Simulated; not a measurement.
# Fe3SbC3: from a guess to a relaxed structure

Aim: relax a trial structure of Fe3SbC3 and see where it ends.

Computed with an electronic-structure code (DFT PBE, scalar-relativistic, plane waves, PAW, unless a step's input says otherwise).

## Step 1: The structure to begin with

It takes space group R-3m (No. 166, trigonal). Conventional cell: a = 5.191 Å, b = 5.191 Å, c = 13.376 Å, α = 90.00°, β = 90.00°, γ = 120.00°. Fe (site symmetry 2/m) is surrounded by 4 Fe at 2.60 Å and 2 Sb at 2.60 Å and 4 C at 2.69 Å. Sb (site symmetry -3m) has 6 Fe at 2.60 Å and 6 C at 2.69 Å as nearest neighbours. C (site symmetry 2/m) has 4 C at 2.60 Å and 4 Fe at 2.69 Å and 2 Sb at 2.69 Å as nearest neighbours.

Coordinates:

```xyz
7
Lattice="2.5955 1.4985 4.4588 -2.5955 1.4985 4.4588 0.0000 -2.9970 4.4588" Properties=species:S:1:pos:R:3 pbc="T T T"
Fe   -1.2977   -0.7493    4.4588
Fe    0.0000    1.4985    4.4588
Fe    1.2977   -0.7493    4.4588
Sb    0.0000    0.0000    0.0000
C     1.2977    0.7493    2.2294
C     0.0000   -1.4985    2.2294
C    -1.2977    0.7493    2.2294
```

A structure generator made this guess: species swapped into a database cell of NbZn3Ga3 (R-3m, No. 166), with Sb on the Nb sites, C on the Zn sites and Fe on the Ga sites. Its size is a rough estimate.

## Step 2: Probe: one point on a coarse mesh

The input, input.yaml:

```yaml
crystal:
  lattice:
    - [2.5954925, 1.49850829, 4.45876025]
    - [-2.5954925, 1.49850829, 4.45876025]
    - [0.0, -2.99701658, 4.45876025]
  atoms:
    - { symbol: Fe, position: [0.0, 0.5, 0.5], spin: -4.0 }
    - { symbol: Fe, position: [0.5, 0.5, 0.0], spin: 4.0 }
    - { symbol: Fe, position: [0.5, 0.0, 0.5], spin: -4.0 }
    - { symbol: Sb, position: [0.0, 0.0, 0.0] }
    - { symbol: C, position: [0.5, 0.0, 0.0] }
    - { symbol: C, position: [0.0, 0.0, 0.5] }
    - { symbol: C, position: [0.0, 0.5, 0.0] }
basis:
  ecutwfc: 420
kpoints:
  mp_grid: { grid: [6, 6, 6] }
hamiltonian:
  xc: pbe
scf:
  occupations: { method: gaussian, width: 0.1 }
  lower_state_search: "off"
output:
  forces: true
  stress: true
  eigenvalues: true
  populations: true
magnetization:
  spin_polarized: true
```

On the command line:

```bash
$ dft run input.yaml --threads 1 --pin off --max-ram 2560MiB --backend cpu --events-out ev --progress --plain --runs-dir out
```

Log:

```text
Warning: RAYON_NUM_THREADS=1 ignored (pool sized by the plan → 1); use --threads N
Engine: dft, aarch64-unknown-linux-gnu
Pseudopotentials: kind: paw
Pseudopotential: Fe, paw, valence charge 16, recommended cutoff 420 eV (normal), Fe.paw
Pseudopotential: Sb, paw, valence charge 15, recommended cutoff 420 eV (normal), Sb.paw
Pseudopotential: C, paw, valence charge 4, recommended cutoff 420 eV (normal), C.paw
Functional definition: PBE
  parameter kappa = 0.804
  parameter beta = 0.06672455060314922
  exchange = pbe_x(kappa = kappa, mu = beta*pi^2/3)
  correlation = pbe_c(beta = beta)
Crystal: 7 atoms, lattice volume = 104.051 Å³
Basis set: ecut = 420 eV, 2019 PW (Γ), exchange–correlation on 72×72×72 points (8 copies of the dense FFT grid, shifted against one another)
Bands: 53, of which v1, the nominal top of the filled ones, is band 38 counted from 1 (37 counted from 0)
Symmetry: 4 space group operations
Space group: C2/m (ITA 12), of the structure as read, at distance tolerance 4.7e-5 Å
Magnetic group: BNS 12.58 (UNI 65), of the structure as read, at distance tolerance 4.7e-5 Å
k-points: 68 of 216
Non-local potential: Fe, projectors of the file, l = 0: 3, l = 1: 2, l = 2: 3, l = 3: 1
Non-local potential: Sb, projectors of the file, l = 0: 2, l = 1: 2, l = 2: 2, l = 3: 2
Non-local potential: C, projectors of the file, l = 0: 2, l = 1: 2, l = 2: 1
PAW form: soft (Blöchl's): semilocal exchange-correlation on the pseudo side does not see the compensation charge
PAW one-centre angular grid: Fe, 590 points (default); XC on 64 Gauss nodes
PAW one-centre angular grid: Sb, 590 points (default); XC on 64 Gauss nodes
PAW one-centre angular grid: C, 110 points (default); XC on 64 Gauss nodes
Initial density: superposition of atomic densities (chi_scale 0.1, normalization cell, long waves kept (reshape's long-wave potential 0.03 eV rms))
Starting moments: Σ|m| = 12 μB on 3 of 7 sites
Initial wavefunctions: pseudopotential atomic-orbital guess
Functional: x = pbe(κ = 0.804, μ = 0.2195149727645171), c = pbe(β = 0.06672455060314922)
SCF iter   1: F=—  HF=-20666.592776 eV  |F-HF|=—  |Δ(HF+E_count)|=         —  Δρ=1.74e-1 (↑1.74e-1 ↓1.42e-1)  dr2=7.75e1  dr2_m=1.24e1  M=-2.094 μB ∫|m|=6.322 μB  β_m=0.30  ethr=3.10e-3  ⟨swp⟩=5.7  Hψ=26306  notcnv=0  defer=66
preconditioner: auto → Kerker (q_TF=auto, 2.583 Å⁻¹)  [metal: Δε(μ)=0.002 eV  Ē_g=7.567 eV  σ=0.100 eV  W_gap=0.01  n_scr=26 (ndim 8)  ℏωp=23.3 eV  f_vac=0.016  D(μ)=9.69/eV (n_scr^D=118)]
spin=Collinear: Kerker preconditioning applied to the charge; magnetization (m = ρ↑ − ρ↓) channel mixes plain (no charge-response kernel on spin).
SCF iter   2: F=—  HF=-20664.107567 eV  |F-HF|=—  |Δ(HF+E_count)|=    2.49e0  Δρ=9.96e-2 (↑8.53e-2 ↓9.96e-2)  dr2=2.73e1  dr2_m=1.25e0  M=-2.945 μB ∫|m|=10.736 μB  β_m=0.30  ethr=3.10e-3  ⟨swp⟩=3.0  Hψ=15893  notcnv=0  defer=774
SCF iter   3: F=—  HF=-20661.706703 eV  |F-HF|=—  |Δ(HF+E_count)|=    2.40e0  Δρ=6.66e-2 (↑4.19e-2 ↓6.66e-2)  dr2=1.92e0  dr2_m=2.50e0  M=-3.187 μB ∫|m|=9.582 μB  β_m=0.30  ethr=3.10e-3  ⟨swp⟩=3.0  Hψ=14722  notcnv=0  defer=854
Mixer restart at iter 3: flushing history
spin-set hold released at iteration 3 (the charge has settled, or the pull on large starting moments outlasts its swing): the magnetisation degrees of freedom join the quasi-Newton model from the next iteration; the mixer history was flushed
SCF iter   4: F=—  HF=-20661.903468 eV  |F-HF|=—  |Δ(HF+E_count)|=   1.97e-1  Δρ=6.23e-2 (↑6.23e-2 ↓3.11e-2)  dr2=2.89e0  dr2_m=1.81e0  M=-2.227 μB ∫|m|=9.251 μB  β_m=0.49  ethr=2.57e-3  ⟨swp⟩=2.2  Hψ=9523  notcnv=0  defer=790
SCF iter   5: F=—  HF=-20662.643507 eV  |F-HF|=—  |Δ(HF+E_count)|=   7.40e-1  Δρ=1.19e-1 (↑3.53e-2 ↓1.19e-1)  dr2=2.13e1  dr2_m=3.17e0  M=-4.465 μB ∫|m|=8.834 μB  β_m=0.14  ethr=2.57e-3  ⟨swp⟩=2.8  Hψ=10153  notcnv=0  defer=790  recentre
SCF iter   6: F=—  HF=-20662.048128 eV  |F-HF|=—  |Δ(HF+E_count)|=   5.95e-1  Δρ=2.90e-2 (↑2.78e-2 ↓2.90e-2)  dr2=1.44e0  dr2_m=3.58e-1  M=-2.647 μB ∫|m|=9.441 μB  β_m=0.26  ethr=2.57e-3  ⟨swp⟩=2.3  Hψ=10607  notcnv=0  defer=866
SCF iter   7: F=—  HF=-20662.066918 eV  |F-HF|=—  |Δ(HF+E_count)|=   1.88e-2  Δρ=1.65e-2 (↑8.61e-3 ↓1.65e-2)  dr2=6.30e-1  dr2_m=3.53e-2  M=-2.404 μB ∫|m|=8.792 μB  β_m=0.31  ethr=1.92e-3  ⟨swp⟩=2.4  Hψ=9798  notcnv=0  defer=825
SCF iter   8: F=—  HF=-20662.042366 eV  |F-HF|=—  |Δ(HF+E_count)|=   2.46e-2  Δρ=4.43e-3 (↑4.43e-3 ↓4.12e-3)  dr2=4.60e-2  dr2_m=6.37e-3  M=-2.648 μB ∫|m|=8.702 μB  β_m=0.62  ethr=8.40e-4  ⟨swp⟩=2.1  Hψ=8205  notcnv=0  defer=783
SCF iter   9: F=—  HF=-20662.049038 eV  |F-HF|=—  |Δ(HF+E_count)|=   6.67e-3  Δρ=6.19e-3 (↑4.95e-3 ↓6.19e-3)  dr2=1.17e-1  dr2_m=6.59e-3  M=-2.496 μB ∫|m|=8.745 μB  β_m=0.62  ethr=6.13e-5  ⟨swp⟩=2.0  Hψ=8830  notcnv=0  defer=778
SCF iter  10: F=—  HF=-20662.046305 eV  |F-HF|=—  |Δ(HF+E_count)|=   2.73e-3  Δρ=1.04e-3 (↑1.04e-3 ↓7.19e-4)  dr2=4.04e-3  dr2_m=2.43e-4  M=-2.599 μB ∫|m|=8.735 μB  β_m=0.71  ethr=6.13e-5  ⟨swp⟩=1.8  Hψ=7402  notcnv=0  defer=772
SCF iter  11: F=—  HF=-20662.046960 eV  |F-HF|=—  |Δ(HF+E_count)|=   6.55e-4  Δρ=8.47e-4 (↑4.19e-4 ↓8.47e-4)  dr2=2.11e-3  dr2_m=1.40e-4  M=-2.621 μB ∫|m|=8.750 μB  β_m=0.78  ethr=5.39e-6  ⟨swp⟩=2.1  Hψ=8776  notcnv=0  defer=758
SCF iter  12: F=—  HF=-20662.047112 eV  |F-HF|=—  |Δ(HF+E_count)|=   1.52e-4  Δρ=4.68e-4 (↑4.68e-4 ↓3.83e-4)  dr2=6.96e-4  dr2_m=6.33e-5  M=-2.618 μB ∫|m|=8.758 μB  β_m=0.78  ethr=2.81e-6  ⟨swp⟩=1.6  Hψ=7279  notcnv=0  defer=758
SCF iter  13: F=—  HF=-20662.047218 eV  |F-HF|=—  |Δ(HF+E_count)|=   1.06e-4  Δρ=1.39e-4 (↑1.38e-4 ↓1.39e-4)  dr2=5.32e-5  dr2_m=6.15e-6  M=-2.615 μB ∫|m|=8.755 μB  β_m=0.83  ethr=9.28e-7  ⟨swp⟩=2.1  Hψ=8294  notcnv=0  defer=758
SCF iter  14: F=—  HF=-20662.047241 eV  |F-HF|=—  |Δ(HF+E_count)|=   2.32e-5  Δρ=6.77e-5 (↑6.77e-5 ↓5.75e-5)  dr2=1.18e-5  dr2_m=1.09e-6  M=-2.617 μB ∫|m|=8.754 μB  β_m=0.91  ethr=7.09e-8  ⟨swp⟩=2.0  Hψ=9385  notcnv=0  defer=770
SCF iter  15: F=—  HF=-20662.047247 eV  |F-HF|=—  |Δ(HF+E_count)|=   5.85e-6  Δρ=6.53e-5 (↑6.53e-5 ↓4.48e-5)  dr2=7.41e-6  dr2_m=9.95e-7  M=-2.619 μB ∫|m|=8.757 μB  β_m=0.87  ethr=1.57e-8  ⟨swp⟩=2.0  Hψ=8505  notcnv=0  defer=770
SCF iter  16: F=—  HF=-20662.047248 eV  |F-HF|=—  |Δ(HF+E_count)|=   1.17e-6  Δρ=3.47e-5 (↑2.78e-5 ↓3.47e-5)  dr2=3.05e-6  dr2_m=1.99e-7  M=-2.618 μB ∫|m|=8.756 μB  β_m=0.75  ethr=9.89e-9  ⟨swp⟩=2.0  Hψ=8376  notcnv=0  defer=770
SCF iter  17: F=—  HF=-20662.047248 eV  |F-HF|=—  |Δ(HF+E_count)|=   1.52e-7  Δρ=1.62e-5 (↑1.33e-5 ↓1.62e-5)  dr2=1.96e-7  dr2_m=1.29e-7  M=-2.619 μB ∫|m|=8.757 μB  β_m=0.88  ethr=4.07e-9  ⟨swp⟩=1.9  Hψ=7223  notcnv=0  defer=770
SCF iter  18: F=—  HF=-20662.047248 eV  |F-HF|=—  |Δ(HF+E_count)|=   3.14e-7  Δρ=2.91e-5 (↑1.11e-5 ↓2.91e-5)  dr2=1.39e-6  dr2_m=1.27e-7  M=-2.618 μB ∫|m|=8.757 μB  β_m=0.88  ethr=1.33e-10  ⟨swp⟩=10.8  Hψ=33116  notcnv=0
SCF iter  19: F=—  HF=-20662.047249 eV  |F-HF|=—  |Δ(HF+E_count)|=   6.16e-8  Δρ=1.41e-5 (↑1.41e-5 ↓1.15e-5)  dr2=4.27e-7  dr2_m=4.47e-8  M=-2.619 μB ∫|m|=8.758 μB  β_m=0.75  ethr=2.61e-10  ⟨swp⟩=2.0  Hψ=9683  notcnv=0
SCF iter  20: F=-20662.047248 eV  HF=-20662.047249 eV  |F-HF|=3.33e-8  |Δ(HF+E_count)|=   2.82e-8  Δρ=7.65e-6 (↑3.56e-6 ↓7.65e-6)  dr2=5.46e-8  dr2_m=1.44e-8  M=-2.619 μB ∫|m|=8.758 μB  ethr=1.33e-10  ⟨swp⟩=2.7  Hψ=21761  notcnv=0
SCF 1 converged in 20 iterations: F = -20662.047248 eV  dr2 = 5.46e-8
SCF converged after 20 iterations
Magnetization: -2.6187 μB (36.1907 up, 38.8093 down)
Absolute magnetization: 8.7652 μB (∫|ρ↑−ρ↓|, with the PAW one-centre terms)
Spin contamination: 2.7958 ħ² per cell (⟨S²⟩ above its minimum at these occupations)
Per-site moments (μB) at R_I (Å): [(-2.6267605136217314, 1.0706406543452267), (2.487072701487064, 1.0706406543452267), (-2.6267605136217327, 1.0706406543452267), (0.010084787375510862, 1.0706406543452267), (-0.07176918230786233, 1.0706406543452267), (0.26818214549004565, 1.0706406543452267), (-0.07176918230786211, 1.0706406543452267)]
Free energy (F): -20662.047248 eV
Harris-Foulkes:  -20662.047249 eV  (|F-HF|=3.33e-8)
Internal energy: -20662.011677 eV  (E = F + TS)
E sigma→0 (E₀):  -20662.029463 eV
Entropy (-TS):   -0.035572 eV (-5.082 meV/atom)
Fermi energy:    10.375024 eV
--- Per-component energies (eV) ---
  E_band       = -1156.651980
  E_kinetic    = 1467.789397
  E_local      = -11199.550648  (includes V_loc(G=0)·N_el)
  E_nonlocal   = 1121.056881
  E_hartree    = 4790.364045
  E_xc         = -617.971726
  E_vxc        = -705.726810  (∫ρ·V_xc dr)
  E_paw        = -8976.748513  (= ΣΔE_a)
  E_vpaw       = -1420.966930  (= ΣTr[D̂ρ^β])
  E_aug_tail   = 0.002581  (compensation charges beyond the density's cutoff)
  E_ewald      = -7246.953694
  E_smearing   = -0.035572  (= −TS)
  E_closure    = -0.000000  (closes the sum)
  Σ components = -20662.047248   (vs F -20662.047248, Δ=0.00e0)
--- Forces (eV/Å), atoms counted from 1 ---
  atom   1  Fe     0.00000000     0.00000000     0.00000000
  atom   2  Fe     0.00000000     0.00000000     0.00000000
  atom   3  Fe     0.00000000     0.00000000     0.00000000
  atom   4  Sb     0.00000000     0.00000000     0.00000000
  atom   5  C      0.00000000     0.00000000     0.00000000
  atom   6  C      0.00000000     0.00000000     0.00000000
  atom   7  C      0.00000000     0.00000000     0.00000000
  max |Σ_I F_I| component: 0.00e0 eV/Å
--- Stress (GPa, compression-positive) ---
       -8.310594       0.000000       0.000000
        0.000000      -4.206077       0.000345
        0.000000       0.000488     -27.321013
  P = ⅓ Tr σ = -13.2792 GPa (-132.792 kbar)
--- Band table (eV; the first three rows and the last of 136) ---
  k-point 0 ↑: bands = ["-78.1960", "-75.3435", "-75.3250", "-44.6816", "-44.0715", "-44.0184", "-41.5560", "-41.5314", "-41.4936", "-41.4325", "-41.4275", "-41.2996", "-19.0851", "-19.0360", "-19.0171", "-18.9667", "-18.9663", "-2.6121", "2.1637", "2.3321", "2.3686", "4.9087", "6.1231", "6.1948", "6.5661", "6.6464", "7.1799", "7.3868", "7.9149", "8.0309", "8.3623", "8.5375", "8.8559", "9.5088", "9.9354", "10.5795", "10.5916", "10.7287", "10.9290", "11.0126", "11.4974", "11.5381", "11.9293", "12.3512", "12.8470", "12.8977", "13.1576", "13.6373", "13.7879", "15.8179", "16.0206", "17.3505", "18.0581"]
  k-point 1 ↑: bands = ["-78.1960", "-75.3436", "-75.3250", "-44.6815", "-44.0706", "-44.0181", "-41.5567", "-41.5318", "-41.4943", "-41.4325", "-41.4277", "-41.2997", "-19.0840", "-19.0358", "-19.0171", "-18.9656", "-18.9647", "-2.4500", "1.6030", "2.3187", "2.3497", "5.1807", "5.9045", "6.0182", "6.7584", "7.0566", "7.3165", "7.4096", "8.0097", "8.0447", "8.4144", "8.4704", "8.8951", "9.4104", "10.0294", "10.4318", "10.4530", "10.7409", "10.9038", "11.1048", "11.4902", "11.5565", "11.6492", "12.1766", "12.6879", "13.0647", "13.3413", "13.4329", "13.7638", "16.3003", "16.7205", "17.2486", "18.3894"]
  k-point 2 ↑: bands = ["-78.1959", "-75.3436", "-75.3250", "-44.6815", "-44.0688", "-44.0174", "-41.5581", "-41.5328", "-41.4955", "-41.4325", "-41.4280", "-41.2999", "-19.0819", "-19.0353", "-19.0170", "-18.9641", "-18.9606", "-2.0250", "0.6309", "2.3165", "2.3166", "4.7095", "5.6880", "6.7134", "7.1702", "7.5473", "7.5851", "7.5990", "8.0724", "8.1523", "8.3427", "8.8733", "8.9151", "9.2373", "9.8646", "10.1587", "10.1818", "10.7225", "10.8082", "10.9398", "11.0536", "11.4667", "11.4843", "11.6607", "12.3291", "12.7720", "13.7373", "13.8950", "14.6675", "16.6226", "17.2364", "18.4057", "18.9409"]
  k-point 67 ↓: bands = ["-78.3065", "-78.2897", "-75.4237", "-44.6298", "-44.6105", "-44.2925", "-44.2734", "-44.2460", "-44.0920", "-41.5637", "-41.5412", "-41.5175", "-19.0847", "-19.0276", "-19.0231", "-18.9653", "-18.9598", "-1.0954", "-0.9498", "2.0995", "2.2613", "5.1501", "6.3407", "6.5903", "6.7155", "6.8413", "6.9593", "7.3484", "7.5491", "7.6671", "8.1626", "8.3455", "8.4218", "8.7943", "8.7959", "9.0802", "9.8627", "10.1267", "10.5081", "10.9917", "11.0374", "11.0705", "11.5485", "12.0432", "12.0622", "12.4313", "13.3708", "13.7970", "13.9061", "14.0286", "14.9148", "17.4860", "17.6753"]
--- Löwdin populations: 7 sites ---
  site symbol       q [e]    m [muB]
     0     Fe     15.4325    -2.6763
     1     Fe     15.4377     2.5499
     2     Fe     15.4325    -2.6763
     3     Sb     14.5226     0.0132
     4      C      4.5440    -0.0901
     5      C      4.5439     0.3266
     6      C      4.5440    -0.0901
  spilling = 0.007238 (of n_electrons = 75.000000)
```

It took 1.8 min on 1 thread of Arm Neoverse V1, shared host; peak memory 0.75 GiB.

Site by site:

| atom | moment in the atom's sphere (μB) | Löwdin electrons |
| --- | --- | --- |
| Fe1 | -2.63 | 15.43 |
| Fe2 | 2.49 | 15.44 |
| Fe3 | -2.63 | 15.43 |
| Sb4 | 0.01 | 14.52 |
| C5 | -0.07 | 4.54 |
| C6 | 0.27 | 4.54 |
| C7 | -0.07 | 4.54 |

The Löwdin counts miss 0.54 of the 75 electrons, which the atomic orbitals do not span, so they are no charges.

The probe gives pressure -13.3 GPa, largest force 0.00 eV/Å, gap on this mesh none (metal). A guess like this is first relaxed loosely on the coarse mesh.

(Part 1 of 4 ends here.)
